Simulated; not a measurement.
# NbRh: stress in a strained cell

Aim: deform NbRh (x and y strained by -3 %, z held) and compute stress, forces and field gradients with LAPW, PAW and all-electron datasets made for the crystal.

Program: an electronic-structure code. Level of theory: DFT PBE, scalar-relativistic. These are calculated values, not measurements.

## Step 1: The system as given

It takes space group P4/mmm (No. 123, tetragonal). The conventional cell has a = 2.842 Å, b = 2.842 Å, c = 3.809 Å, α = 90.00°, β = 90.00°, γ = 90.00°. Nb (site symmetry 4/mmm) has 8 Rh at 2.77 Å and 4 Nb at 2.84 Å as nearest neighbours. Rh (site symmetry 4/mmm) is surrounded by 8 Nb at 2.77 Å and 4 Rh at 2.84 Å.

As a file:

```cif
data_structure
_symmetry_space_group_name_H-M 'P 1'
_symmetry_Int_Tables_number 1
_cell_length_a 2.8420
_cell_length_b 2.8420
_cell_length_c 3.8090
_cell_angle_alpha 90.000
_cell_angle_beta 90.000
_cell_angle_gamma 90.000
_cell_volume 30.77
loop_
_atom_site_label
_atom_site_type_symbol
_atom_site_fract_x
_atom_site_fract_y
_atom_site_fract_z
_atom_site_occupancy
Nb1 Nb 0.00000 0.00000 0.00000 1
Rh1 Rh 0.50000 0.50000 0.50000 1
```

Atoms are numbered in the order of the input: Nb1, Rh2.

## Step 2: After the deformation

Space group P4/mmm before, P4/mmm after.

## Step 3: All-electron LAPW

input.yaml

```yaml
crystal:
  lattice:
    - [2.75674, 0.0, 0.0]
    - [0.0, 2.75674, 0.0]
    - [0.0, 0.0, 3.809]
  atoms:
    - { symbol: Nb, position: [0.0, 0.0, 0.0] }
    - { symbol: Rh, position: [0.5, 0.5, 0.5] }
kpoints:
  mp_grid: { grid: [13, 13, 10] }
scf:
  occupations: { method: fermi_dirac, width: 0.05 }
hamiltonian:
  xc: pbe
  pseudopotentials: { kind: all_electron, lapw: { basis_error: 0.001 } }
output:
  forces: true
  stress: true
  eigenvalues: true
```

The log of the run, shortened:

```text
LAPW: plane waves up to 8.293 Å⁻¹, error target 1.0e-3 eV per atom; small_component_spin mean_spin; Nb in spheres of 1.347 Å, 29 of its electrons in bands, Dirac shells []; Rh in spheres of 1.378 Å, 27 of its electrons in bands, Dirac shells []
[...]
Pseudopotentials: kind: all_electron
Pseudopotential: Nb, LAPW, valence charge 29, Koelling and Harmon's equation, gaussian nucleus
Pseudopotential: Rh, LAPW, valence charge 27, Koelling and Harmon's equation, gaussian nucleus
Functional definition: PBE
[...]
Crystal: 2 atoms, lattice volume = 28.947 Å³
Basis set: ecut = 262.04751244741266 eV, 271 PW (Γ), exchange–correlation at level 2
Bands: 34, of which v1, the nominal top of the filled ones, is band 28 counted from 1 (27 counted from 0)
Symmetry: 16 space group operations
Space group: P4/mmm (ITA 123), of the structure as read, at distance tolerance 3.1e-5 Å
k-points: 168 of 1690
[...]
SCF iter   1: F=—  HF=-234134.537245 eV  |F-HF|=—  |Δ(HF+E_count)|=         —  Δρ=4.38e-2  dr2=4.14e-1  ethr=7.38e-4  ⟨swp⟩=2.4  Hψ=35608  notcnv=0
[...]
the basis was enlarged: its passes take 967.3 KiB over the memory plan, 1 of 1 planned eigensolver slots
[...]
SCF iter  11: F=-234133.663130 eV  HF=-234133.663130 eV  |F-HF|=2.03e-8  |Δ(HF+E_count)|=   1.11e-7  Δρ=5.92e-6  dr2=1.31e-8  ethr=8.06e-10  ⟨swp⟩=2.0  Hψ=16857  notcnv=0
[...]
SCF converged after 11 iterations
Free energy (F): -234133.663130 eV
[...]
E sigma→0 (E₀):  -234133.655863 eV
Entropy (-TS):   -0.014535 eV (-7.268 meV/atom)
Fermi energy:    24.573534 eV
[...]
--- Forces (eV/Å), atoms counted from 1 ---
  atom   1  Nb     0.00000000    -0.00000000     0.00000000
  atom   2  Rh    -0.00000000     0.00000000     0.00000000
[...]
--- Stress (GPa, compression-positive) ---
       26.390062       0.000000       0.000000
        0.000000      26.390062       0.000000
        0.000000       0.000000      22.153888
  P = ⅓ Tr σ = 24.9780 GPa (249.780 kbar)
--- Band table (eV; the first three rows and the last of 168) ---
[...]
```

Run time: 65 s. Hardware: 1 thread, shared host.

Result: pressure 24.98 GPa; no gap.

## Step 4: PAW on the default files

input.yaml, as its differences from that of step 3:

```diff
@@ -14,3 +14,3 @@
   xc: pbe
-  pseudopotentials: { kind: all_electron, lapw: { basis_error: 0.001 } }
+  pseudopotentials: { kind: paw }
 output:
@@ -19 +19,2 @@
   eigenvalues: true
+  efg: { contact_densities: true }
```

The log of the run, shortened:

```text
Nb, Rh: output.efg is read without spin–orbit coupling, which moves field gradients at and beside such atoms by some per cent and up to a factor of two; PAW files take it under magnetization.noncollinear and magnetization.spin_orbit
[...]
Pseudopotentials: kind: paw
Pseudopotential: Nb, paw, valence charge 13, recommended cutoff 420 eV (normal)
Pseudopotential: Rh, paw, valence charge 17, recommended cutoff 420 eV (normal)
Functional definition: PBE
[...]
Crystal: 2 atoms, lattice volume = 28.947 Å³
Basis set: ecut = 420 eV, 569 PW (Γ), exchange–correlation on 40×40×54 points (8 copies of the dense FFT grid, shifted against one another)
Bands: 19, of which v1, the nominal top of the filled ones, is band 15 counted from 1 (14 counted from 0)
Symmetry: 16 space group operations
Space group: P4/mmm (ITA 123), of the structure as read, at distance tolerance 3.1e-5 Å
k-points: 168 of 1690
[...]
  atom   1  Nb     0.00000000     0.00000000     0.00000000
  atom   2  Rh     0.00000000     0.00000000     0.00000000
[...]
--- Stress (GPa, compression-positive) ---
       26.375701       0.000000       0.000000
        0.000000      26.375701       0.000000
        0.000000       0.000000      22.142535
  P = ⅓ Tr σ = 24.9646 GPa (249.646 kbar)
--- PAW observables at the nuclei: V_zz in 10²¹ V/m², potentials from the cell's mean, atoms counted from 1 ---
  atom   1  Nb V_zz =    -2.335634   η = 0.0000   by run symmetry: allowed
            electrostatic potential = -6149.379602 V   contact ρ = 540930.926369 e/Å³
  atom   2  Rh V_zz =    +5.007079   η = 0.0000   by run symmetry: allowed
            electrostatic potential = -7030.054510 V   contact ρ = 789908.697924 e/Å³
--- Band table (eV; the first three rows and the last of 168) ---
  k-point 0: bands = ["-56.3680", "-32.5737", "-24.3720", "-24.0880", "-24.0880", "-8.6799", "-7.9918", "-7.9918", "14.8998", "16.2594", "16.7963", "19.8406", "19.8406", "20.9303", "21.6484", "23.3023", "26.6250", "26.7243", "26.7243"]
[...]
```

Wall time 5.8 s (1 thread, shared host).

In short: pressure 24.96 GPa; no gap; Vzz Nb1 -2.34 (η = 0.00), Rh2 5.01 (η = 0.00) (10²¹ V/m²).

## Step 5: All-electron PAW on datasets made for the crystal

input.yaml, as its differences from that of step 4:

```diff
@@ -14,3 +14,3 @@
   xc: pbe
-  pseudopotentials: { kind: paw }
+  pseudopotentials: { kind: all_electron, datasets: crystal }
 output:
```

The log of the run, shortened:

```text
[...]
band count auto-derived: 17 (N_el = 22.0; filled up to band 11; 15 by the electrons, moments and atoms)
Nb, Rh: output.efg is read without spin–orbit coupling, which moves field gradients at and beside such atoms by some per cent and up to a factor of two; PAW files take it under magnetization.noncollinear and magnetization.spin_orbit
[...]
Pseudopotentials: kind: all_electron
Pseudopotential: Nb, paw, valence charge 13, recommended cutoff 280 eV (normal), Koelling and Harmon's equation, gaussian nucleus
Pseudopotential: Rh, paw, valence charge 17, recommended cutoff 280 eV (normal), Koelling and Harmon's equation, gaussian nucleus
Functional definition: PBE
[...]
Crystal: 2 atoms, lattice volume = 28.947 Å³
Basis set: ecut = 280 eV, 319 PW (Γ), exchange–correlation on 32×32×48 points (8 copies of the dense FFT grid, shifted against one another)
[...]
  atom   2  Rh     0.00000000    -0.00000000     0.00000000
[...]
--- Stress (GPa, compression-positive) ---
       26.393124       0.000000       0.000000
        0.000000      26.393124       0.000000
        0.000000       0.000000      22.157000
  P = ⅓ Tr σ = 24.9811 GPa (249.811 kbar)
  It holds what live shells' own plane waves past their cutoff add
--- PAW observables at the nuclei: V_zz in 10²¹ V/m², potentials from the cell's mean, atoms counted from 1 ---
  atom   1  Nb V_zz =    -2.307003   η = 0.0000   by run symmetry: allowed
            electrostatic potential = -6149.414933 V   contact ρ = 540990.808388 e/Å³
  atom   2  Rh V_zz =    +5.037099   η = 0.0000   by run symmetry: allowed
            electrostatic potential = -7030.082985 V   contact ρ = 789938.024822 e/Å³
--- Band table (eV; the first three rows and the last of 168) ---
  k-point 0: bands = ["-30.1951", "-6.3008", "-5.6125", "-5.6125", "17.2814", "18.6392", "19.1750", "22.2221", "22.2221", "23.3116", "24.0283", "25.6844", "29.0022", "29.1058", "29.1058"]
[...]
```

Wall time 41 s (1 thread, shared host).

In short: pressure 24.98 GPa; no gap; Vzz Nb1 -2.31 (η = 0.00), Rh2 5.04 (η = 0.00) (10²¹ V/m²).

## Step 6: Stress and forces compared

Stress (GPa, compression positive):

```
          method     xx     yy     zz    yz    xz    xy
            LAPW  26.39  26.39  22.15  0.00  0.00  0.00
             PAW  26.38  26.38  22.14  0.00  0.00  0.00
crystal datasets  26.39  26.39  22.16  0.00  0.00  0.00
```

| method | pressure (GPa) | Vzz Nb1 (10²¹ V/m²) | Vzz Rh2 (10²¹ V/m²) | SCF cycles, all passes | time |
| --- | --- | --- | --- | --- | --- |
| LAPW | 24.98 | – | – | 11 | 65 s |
| PAW | 24.96 | -2.34 | 5.01 | 6 | 5.8 s |
| crystal datasets | 24.98 | -2.31 | 5.04 | 11 | 41 s |

## Step 7: Outcome

| quantity | value |
| --- | --- |
| pressure | LAPW 24.98, PAW 24.96, crystal datasets 24.98 GPa |
| largest shear or deviatoric stress (LAPW) | 2.82 GPa |

The largest part of the stress beyond the pressure is 2.82 GPa in size, in the zz component; the atoms are carried along and not relaxed. No run of the undeformed cell stands beside it, so the pressure holds what the given cell had before the change. PAW: stress within 0.01 GPa of LAPW. Crystal datasets: stress within 0.01 GPa of LAPW.
